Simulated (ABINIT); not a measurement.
# ZrOs3 (Pm-3m) in ABINIT: positron lifetime with WC

Aim: the positron lifetime of ZrOs3 with WC.

All numbers are computed with ABINIT 10.8.3 (patched build); they aren't measurements. Logs are shortened: lines on timing, memory, paths and dates and some standing lists are left out, and cuts for length are marked. The log counts tension as positive stress, the text compression.

### 1 The crystal as given

It takes space group Pm-3m (No. 221, cubic). The conventional cell has a = 3.997 Å, b = 3.997 Å, c = 3.997 Å, α = 90.00°, β = 90.00°, γ = 90.00°. Around Os (site symmetry 4/mmm) lie 8 Os at 2.83 Å and 4 Zr at 2.83 Å. Around Zr (site symmetry m-3m) lie 12 Os at 2.83 Å.

The cell comes from a database or a generator and needn't be the stable form of this composition.

### 2 Positron lifetime, WC

File run.abi:

```
# Datasets
ndtset 2

# Pseudopotentials
pp_dirpath "./"
pseudos "Os.GGA_PBE-JTH.xml, Zr.GGA_PBE-JTH.xml"

# Structure
acell 3*1.0
rprim
     7.5524548632     0.0000000000     0.0000000000
     0.0000000000     7.5524548632     0.0000000000
     0.0000000000     0.0000000000     7.5524548632
ntypat 2
znucl 76 40
natom 4
typat 1 1 1 2
xred
            0.0            1/2            1/2
            1/2            0.0            1/2
            1/2            1/2            0.0
            0.0            0.0            0.0

# Plane-wave basis
ecut 16.0
pawecutdg 32.0

# Exchange and correlation
ixc 23

# SCF cycle
nstep 80

# Output
iomode 3
prteig 0
prtebands 0
prtwf 0

# Dataset 1: electrons
kptopt1 1
ngkpt1 5 5 5
nshiftk1 1
shiftk1 0.0 0.0 0.0
nband1 22
occopt1 3
tsmear1 0.136 eV
tolvrs1 1.0e-10
prtden1 1

# Dataset 2: positron in the electrons' density
positron2 1
ixcpositron2 31
getden2 1
kptopt2 0
nkpt2 1
kpt2 0.0 0.0 0.0
nband2 1
occopt2 2
occ2 1.0
posocc2 1.0
toldfe2 1.0e-7
nline2 10
nnsclo2 2
optforces2 0
optstress2 0
prtden2 0
```

Potentials or basis: JTH PAW PBE v2.0.

Run with:

```sh
> abinit run.abi > log 2>&1
```

run.abo:

```text
.Version 10.8.3 of ABINIT
 DATASET    1 : space group Pm -3 m (#221); Bravais cP (primitive cubic)
================================================================================
 Values of the parameters that define the memory need for DATASET  1.
     intxc =       0    ionmov =       0      iscf =      17    lmnmax =      18
     lnmax =       6     mgfft =      30  mpssoang =       3    mqgrid =    3001
     natom =       4  nloc_mem =       2    nspden =       1   nspinor =       1
    nsppol =       1      nsym =      48    n1xccc =       1    ntypat =       2
    occopt =       3   xclevel =       2
       mpw =        1327          nfft =       27000          nkpt =          10
 PAW method is used; the additional fine FFT grid is defined by:
   mgfftf=        40    nfftf =     64000
================================================================================
================================================================================

 DATASET    2 : space group Pm -3 m (#221); Bravais cP (primitive cubic)
================================================================================
 Values of the parameters that define the memory need for DATASET  2.
     intxc =       0    ionmov =       0      iscf =      17    lmnmax =      18
     lnmax =       6     mgfft =      30  mpssoang =       3    mqgrid =    3001
     natom =       4  nloc_mem =       2    nspden =       1   nspinor =       1
    nsppol =       1      nsym =      48    n1xccc =       1    ntypat =       2
    occopt =       2   xclevel =       2
       mpw =         679          nfft =       27000          nkpt =           1
 PAW method is used; the additional fine FFT grid is defined by:
   mgfftf=        40    nfftf =     64000
================================================================================
================================================================================

--------------------------------------------------------------------------------
------------- Echo of variables that govern the present computation ------------
--------------------------------------------------------------------------------
 -outvars: echo values of preprocessed input variables --------
            acell      1.0000000000E+00  1.0000000000E+00  1.0000000000E+00 Bohr
              amu      1.90200000E+02  9.12240000E+01
             ecut      1.60000000E+01 Hartree
           getden1          0
           getden2          1
              ixc          23
      ixcpositron1          1
      ixcpositron2         31
           jdtset        1    2
           kptopt1          1
           kptopt2          0
         kptrlatt        5    0    0      0    5    0      0    0    5
          kptrlen1     3.77622743E+01
          kptrlen2     3.00000000E+01
            natom           4
            nband1         22
            nband2          1
           ndtset           2
            ngfft          30      30      30
          ngfftdg          40      40      40
             nkpt1         10
             nkpt2          1
            nline1          4
            nline2         10
           nnsclo1          0
           nnsclo2          2
            nstep          80
             nsym          48
           ntypat           2
           occopt1          3
           occopt2          2
        optforces1          2
        optforces2          0
        optstress1          1
        optstress2          0
        pawecutdg      3.20000000E+01 Hartree
         positron1          0
         positron2          1
           prtden1          1
           prtden2          0
        prtebands           0
           prteig           0
            prtwf           0
            rprim      7.5524548632E+00  0.0000000000E+00  0.0000000000E+00
                       0.0000000000E+00  7.5524548632E+00  0.0000000000E+00
                       0.0000000000E+00  0.0000000000E+00  7.5524548632E+00
           shiftk1     0.00000000E+00  0.00000000E+00  0.00000000E+00
           shiftk2     5.00000000E-01  5.00000000E-01  5.00000000E-01
          spgroup         221
           toldfe1     0.00000000E+00 Hartree
           toldfe2     1.00000000E-07 Hartree
           tolvrs1     1.00000000E-10
           tolvrs2     0.00000000E+00
           tsmear1     4.99790782E-03 Hartree
           tsmear2     1.00000000E-02 Hartree
            typat      1  1  1  2
           useylm           1
           xangst      0.0000000000E+00  1.9982934986E+00  1.9982934986E+00
                       1.9982934986E+00  0.0000000000E+00  1.9982934986E+00
                       1.9982934986E+00  1.9982934986E+00  0.0000000000E+00
                       0.0000000000E+00  0.0000000000E+00  0.0000000000E+00
            xcart      0.0000000000E+00  3.7762274316E+00  3.7762274316E+00
[... 328 lines left out ...]
convergence: {deltae: -3.320E-08, res2:  2.561E-07, residm:  1.126E-18, diffor:  0.000E+00, }
etotal    :  -9.52404269E+01
entropy   :   0.00000000E+00
fermie    :  -2.62175181E-01
cartesian_stress_tensor: null
pressure_GPa: null
xred      :
- [  0.0000E+00,   5.0000E-01,   5.0000E-01, Os]
- [  5.0000E-01,   0.0000E+00,   5.0000E-01, Os]
- [  5.0000E-01,   5.0000E-01,   0.0000E+00, Os]
- [  0.0000E+00,   0.0000E+00,   0.0000E+00, Zr]
cartesian_forces: null
force_length_stats: {min: null, max: null, mean: null, }
...

 Integrated electronic density in atomic spheres:
 ------------------------------------------------
 Atom  Sphere_radius  Integrated_density
    1        2.51433          0.05237968
    2        2.51433          0.05237968
    3        2.51433          0.05237968
    4        2.22030          0.09602103

--------------------------------------------------------------------------------
 Results for electron-positron annihilation:

 # Zero-positron density limit of Arponen and Pajanne fitted by Sterne & Kaiser
   + GGA corrections
   Ref.: P.A. Sterne and J.H. Kaiser, Phys. Rev. B 43, 13892 (1991)
         B. Barbiellini, M.J. Puska, T. Torsti and R.M. Nieminen, Phys. Rev. B 51, 7341 (1995)
 # Enhancement factor of Sterne & Kaiser
   Ref.: P.A. Sterne and J.H. Kaiser, Phys. Rev. B 43, 13892 (1991)

 Positron lifetime                         (ps)   =  1.09099959E+02
 Positron lifetime with IPM for core elec. (ps)   =  1.11110155E+02
 Annihilation rate                         (ns-1) =  9.16590629E+00
 Annihilation rate with IPM for core elec. (ns-1) =  9.00007744E+00

 Annihilation rate core/valence decomposition:
   Core    contribution to ann.rate          (ns-1) =  1.51478859E+00
   Valence contribution to ann.rate          (ns-1) =  7.65111770E+00
   Core    contribution to ann.rate with IPM (ns-1) =  1.24063634E+00
   Valence contribution to ann.rate with IPM (ns-1) =  7.75944111E+00

 Annihilation rate PAW decomposition:
   Plane-wave contribution to ann.rate          (ns-1) =  7.91039338E+00
   Plane-wave valence contribution to ann.rate  (ns-1) =  7.61452745E+00
   On-site core contribution to ann.rate        (ns-1) =  1.21892267E+00
   On-site valence contribution to ann.rate     (ns-1) =  3.65902505E-02
   Plane-wave contribution to ann.rate with IPM (ns-1) =  7.80506819E+00
   Plane-wave core contrb. to ann.rate with IPM (ns-1) =  1.10724256E-01

      (*) IPM=Independent particle Model

================================================================================

 ----iterations are completed or convergence reached----

 Mean square residual over all n,k,spin=   11.256E-19; max=  11.256E-19
 reduced coordinates (array xred) for    4 atoms
       0.000000000000      0.500000000000      0.500000000000
       0.500000000000      0.000000000000      0.500000000000
       0.500000000000      0.500000000000      0.000000000000
       0.000000000000      0.000000000000      0.000000000000
 rms dE/dt=  0.0000E+00; max dE/dt=  0.0000E+00; dE/dt below (all hartree)
    1       0.000000000000      0.000000000000      0.000000000000
    2       0.000000000000      0.000000000000      0.000000000000
    3       0.000000000000      0.000000000000      0.000000000000
    4       0.000000000000      0.000000000000      0.000000000000

 cartesian coordinates (angstrom) at end:
    1      0.00000000000000     1.99829349863382     1.99829349863382
    2      1.99829349863382     0.00000000000000     1.99829349863382
    3      1.99829349863382     1.99829349863382     0.00000000000000
    4      0.00000000000000     0.00000000000000     0.00000000000000
 length scales=  1.000000000000  1.000000000000  1.000000000000 bohr
              =  0.529177210544  0.529177210544  0.529177210544 angstroms
 Fermi (or HOMO) energy (hartree) =  -0.26218   Average Vxc (hartree)=  -0.35734
 Eigenvalues (hartree) for nkpt=   1  k points:
 kpt#   1, nband=  1, wtk=  1.00000, kpt=  0.0000  0.0000  0.0000 (reduced coord)
  -0.26218

--- !EnergyTerms
iteration_state     : {dtset: 2, }
comment             : Components of total free energy in Hartree
kinetic             :  2.52934079517686E-01
local_psp           : -3.96995649730564E-01
PAW spherical_terms :  9.96134213166365E-02
positronic          : -4.44481488962309E-02
electronic          : -9.49782578696906E+01
electron_positron_interaction: -2.17229755696101E-01
total_energy        : -9.52399357742829E+01
total_energy_eV     : -2.59161067839644E+03
...

--- !EnergyTermsDC
iteration_state     : {dtset: 2, }
comment             : '"Double-counting" decomposition of free energy'
band_energy         : -2.62175180544917E-01
PAW spherical_terms :  0.00000000000000E+00
electron_positron_dc:  2.17235938176232E-01
positronic          : -4.49392423686787E-02
electronic          : -9.49782578696906E+01
electron_positron_interaction: -2.17229755696101E-01
total_energy_dc     : -9.52404268677554E+01
total_energy_dc_eV  : -2.59162404173060E+03
...

== END DATASET(S) ==============================================================
================================================================================

 -outvars: echo values of variables after computation  --------
            acell      1.0000000000E+00  1.0000000000E+00  1.0000000000E+00 Bohr
           etotal1    -9.4978257870E+01
           etotal2    -9.5240426868E+01
            fcart1    -0.0000000000E+00 -0.0000000000E+00 -0.0000000000E+00
                      -0.0000000000E+00 -0.0000000000E+00 -0.0000000000E+00
                      -0.0000000000E+00 -0.0000000000E+00 -0.0000000000E+00
                      -0.0000000000E+00 -0.0000000000E+00 -0.0000000000E+00
            fcart2     9.9999999999E+99  9.9999999999E+99  9.9999999999E+99
                       9.9999999999E+99  9.9999999999E+99  9.9999999999E+99
                       9.9999999999E+99  9.9999999999E+99  9.9999999999E+99
                       9.9999999999E+99  9.9999999999E+99  9.9999999999E+99
            rprim      7.5524548632E+00  0.0000000000E+00  0.0000000000E+00
                       0.0000000000E+00  7.5524548632E+00  0.0000000000E+00
                       0.0000000000E+00  0.0000000000E+00  7.5524548632E+00
           strten1     2.9718694800E-04  2.9718694800E-04  2.9718694800E-04
                       0.0000000000E+00  0.0000000000E+00  0.0000000000E+00
           strten2     9.9999999999E+99  9.9999999999E+99  9.9999999999E+99
                       9.9999999999E+99  9.9999999999E+99  9.9999999999E+99
           xangst      0.0000000000E+00  1.9982934986E+00  1.9982934986E+00
                       1.9982934986E+00  0.0000000000E+00  1.9982934986E+00
                       1.9982934986E+00  1.9982934986E+00  0.0000000000E+00
                       0.0000000000E+00  0.0000000000E+00  0.0000000000E+00
             xred      0.0000000000E+00  5.0000000000E-01  5.0000000000E-01
                       5.0000000000E-01  0.0000000000E+00  5.0000000000E-01
                       5.0000000000E-01  5.0000000000E-01  0.0000000000E+00
                       0.0000000000E+00  0.0000000000E+00  0.0000000000E+00
 Calculation completed.
```

Run time: 15 s. Hardware: 1 thread of Arm Neoverse V1, shared host; peak memory 0.1 GiB.

What came out:

```
Free energy                                               : -2584.4901 eV
Pressure                                                  : -8.7 GPa
Band gap on the k mesh                                    : none (metal or under the smearing width)
Positron lifetime, core in the independent-particle model : 111 ps
Positron lifetime                                         : 109 ps
```

Caveat: the PAW basis is incomplete for the positron; the PAW data sets were made with another functional, which shifts forces and pressure a little. Spin-orbit coupling is left out, which matters for the levels of Os.
